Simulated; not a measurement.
# C₃H₁₀GaN: a spread of methods and bases, part 2 of 2

Gaussian basis; the settings change from run to run. Earlier steps stand in the parts before.

**9. PBE0-DH/6-31G**

in.yaml

```yaml
crystal:
  periodic: [false, false, false]
  atoms:
    - {symbol: C, position_ang: [-1.225627, 0.380639, 1.966942]}
    - {symbol: N, position_ang: [-0.239030, -0.405592, 1.268882]}
    - {symbol: Ga, position_ang: [0.360504, -0.185797, -0.442483]}
    - {symbol: C, position_ang: [1.723735, -1.457251, -1.068557]}
    - {symbol: C, position_ang: [-0.434186, 1.303317, -1.455413]}
    - {symbol: H, position_ang: [-2.095985, -0.211803, 2.278850]}
    - {symbol: H, position_ang: [-0.821595, 0.867269, 2.864570]}
    - {symbol: H, position_ang: [-1.597783, 1.174389, 1.314407]}
    - {symbol: H, position_ang: [0.136502, -1.153391, 1.830595]}
    - {symbol: H, position_ang: [2.629465, -0.929138, -1.377686]}
    - {symbol: H, position_ang: [1.361206, -2.011604, -1.938164]}
    - {symbol: H, position_ang: [1.993792, -2.175836, -0.292687]}
    - {symbol: H, position_ang: [-0.243006, 2.255633, -0.954281]}
    - {symbol: H, position_ang: [-0.029700, 1.363934, -2.466834]}
    - {symbol: H, position_ang: [-1.518281, 1.185241, -1.528141]}
basis:
  gaussian: {orbitals: 6-31G}
hamiltonian: {xc: {name: PBE0-DH}}
output: {forces: true}
```

Command:

```sh
dft run in.yaml --threads 2 --pin off --events-out ev --progress --plain --max-ram 32768MiB --backend cpu
```

The log of the run (excerpt; [...] marks lines left out):

```text
Functional definition: PBE0-DH
  name "PBE0-DH"
  cite "Brémond & Adamo, J. Chem. Phys. 135, 024106 (2011) doi:10.1063/1.3604569"
  cite "Perdew, Burke & Ernzerhof, Phys. Rev. Lett. 77, 3865 (1996) doi:10.1103/PhysRevLett.77.3865"
[...]
1086 factors; integrals over basis functions are off by at most 2.1e-4 eV
[...]
mean field -57113.39226322 eV, -2098.8784528258 hartree, gradient 6.5e-6 eV, S^2 0.000000; 0 other end points of the search recorded, 0 dependent functions left out
13 core orbitals not correlated: weight in the atoms' cores, before any rotation towards them, 1.000 or more for the frozen orbitals, at most 0.000 for the correlated occupied ones
reference -57113.39228488 eV, -2098.8784536217 hartree; 20, 20 occupied and 52, 52 virtual orbitals, 1086 factors
second order -20.25585093 eV of doubles, -0.00000000 eV of singles
[...]
Atom 5 at    -2.095985    -0.211803     2.278850 Å, force     0.046539     0.023590    -0.015834 eV/Å
Atom 6 at    -0.821595     0.867269     2.864570 Å, force    -0.014815    -0.028369    -0.044178 eV/Å
Atom 7 at    -1.597783     1.174389     1.314407 Å, force     0.019625    -0.031964     0.016306 eV/Å
Atom 8 at     0.136502    -1.153391     1.830595 Å, force     0.062846    -0.059030    -0.028303 eV/Å
Atom 9 at     2.629465    -0.929138    -1.377686 Å, force     0.005229    -0.003325     0.025248 eV/Å
Atom 10 at     1.361206    -2.011604    -1.938164 Å, force    -0.007388    -0.015570     0.018049 eV/Å
Atom 11 at     1.993792    -2.175836    -0.292687 Å, force    -0.013712     0.012820     0.008285 eV/Å
Atom 12 at    -0.243006     2.255633    -0.954281 Å, force     0.018779     0.002205    -0.007346 eV/Å
Atom 13 at    -0.029700     1.363934    -2.466834 Å, force     0.010264    -0.015646     0.004963 eV/Å
Atom 14 at    -1.518281     1.185241    -1.528141 Å, force     0.000331    -0.013561    -0.015932 eV/Å
Dipole moment:    -0.006597    -0.023924     0.057812 e Å
```

It took 6 s on 2 threads of AMD EPYC 7R13, shared host.

Largest force 0.528 eV/Å, dipole 0.30 D.

**10. BCCD(T)/def2-SVP**

Options: charge +1, multiplicity 2, restricted open-shell orbitals, density fitting with def2-universal-jkfit, 2 DIIS vectors.

Edit in.yaml of step 9 so:

```diff
@@ -19,4 +19,6 @@
 basis:
-  gaussian: {orbitals: 6-31G}
-hamiltonian: {xc: {name: PBE0-DH}}
-output: {forces: true}
+  gaussian: {orbitals: def2-SVP, fitting: {mean_field: def2-universal-jkfit}}
+total_charge: 1
+magnetization: {spin_polarized: false, initial_magnetization: 1}
+hamiltonian: {xc: {name: HF}}
+correlation: {method: bccd_t, diis_vectors: 2}
```

Command:

```sh
dft run in.yaml --threads 2 --pin off --events-out ev --progress --plain --max-ram 32768MiB --backend cuda --devices 0, --max-vram 18GiB
```

The log of the run (excerpt; [...] marks lines left out):

```text
Functional definition: HF
  name "HF"
  cite "Fock, Z. Phys. 61, 126 (1930) doi:10.1007/BF01340294"
  parent pbe
[...]
748 factors; integrals over basis functions are off by at most 2.4e-1 eV
[...]
mean field -57048.65288371 eV, -2096.4993245105 hartree, gradient 2.0e-6 eV, S^2 0.750000; 4 other end points of the search recorded, 0 dependent functions left out
determinant -57048.65288371 eV, -2096.4993245105 hartree, with singles and doubles -57071.52187452 eV, -2097.3397444216 hartree
determinant -57046.56948213 eV, -2096.4227609147 hartree, with singles and doubles -57070.00767744 eV, -2097.2840987055 hartree
determinant -57046.45365383 eV, -2096.4185043033 hartree, with singles and doubles -57070.06123045 eV, -2097.2860667420 hartree
determinant -57045.35068260 eV, -2096.3779708582 hartree, with singles and doubles -57069.03568812 eV, -2097.2483787568 hartree
13 core orbitals not correlated: weight in the atoms' cores, before any rotation towards them, 1.000 or more for the frozen orbitals, at most 0.000 for the correlated occupied ones
reference -57048.65288371 eV, -2096.4993245105 hartree; 20, 19 occupied and 105, 106 virtual orbitals, 748 factors
second order -21.24592971 eV of doubles, -0.08592724 eV of singles
cycle   1  -22.81804909 eV  change    5.1e-2 eV  update   9.6e-3
[...]
cycle   8  -22.80921298 eV  change    1.9e-5 eV  update   4.0e-5
perturbative correction -0.74810152 eV, -0.0274922238 hartree
Total energy: -57072.21019821 eV, -2097.3650398506 hartree
```

Wall time 9.5 s (1 × H100 (card shared with other runs) with 2 threads of AMD EPYC 7R13, shared host); peak host memory 1 GiB.

**11. The runs in one table**

| level | charge | multiplicity | geometry | functions | energy (eV) | time |
| --- | --- | --- | --- | --- | --- | --- |
| wPBEh/def2-SVPD | -1 | 2 | relaxed | 198 | -57119.880 | 41 s |
| PBEsol/pcseg-2 | 0 | 1 | shaken | 303 | -57069.841 | 9.5 s |
| r2SCANh/def2-TZVP | 0 | 3 | shaken | 232 | -57136.117 | 38 s |
| CAM-B3LYP/ANO-RCC-VTZP | 0 | 1 | shaken | 303 | -57665.574 | 9.5 s |
| revPBE0/def2-mTZVPP | 0 | 1 | relaxed, point charge | 167 | -57138.711 | 3.6 s |
| rPW86-PBE/def2-TZVPP | 1 | 2 | shaken | 312 | -57161.968 | 11 s |
| B97M-V/aug-cc-pVTZ | 0 | 3 | shaken | 473 | -57130.600 | 29 s |
| PBE0-DH/6-31G | 0 | 1 | relaxed | 85 | -57115.924 | 6 s |
| BCCD(T)/def2-SVP | 1 | 2 | relaxed | 138 | -57072.210 | 9.5 s |

**12. Summary of results**

What follows sums up all 2 parts.

```
quantity                       value
    runs                           9
quickest  revPBE0/def2-mTZVPP, 3.6 s
 slowest       wPBEh/def2-SVPD, 41 s
```

The runs differ in state or geometry as well as level, so their energies can't be set against each other. wPBEh/def2-SVPD took 11 times as long as revPBE0/def2-mTZVPP. The jobs differ in tasks and options as well as level. At the PBE0-D4/def2-TZVP geometry and in the same state, the sound runs without point charges leave forces up to 0.53 eV/Å (PBE0-DH/6-31G).
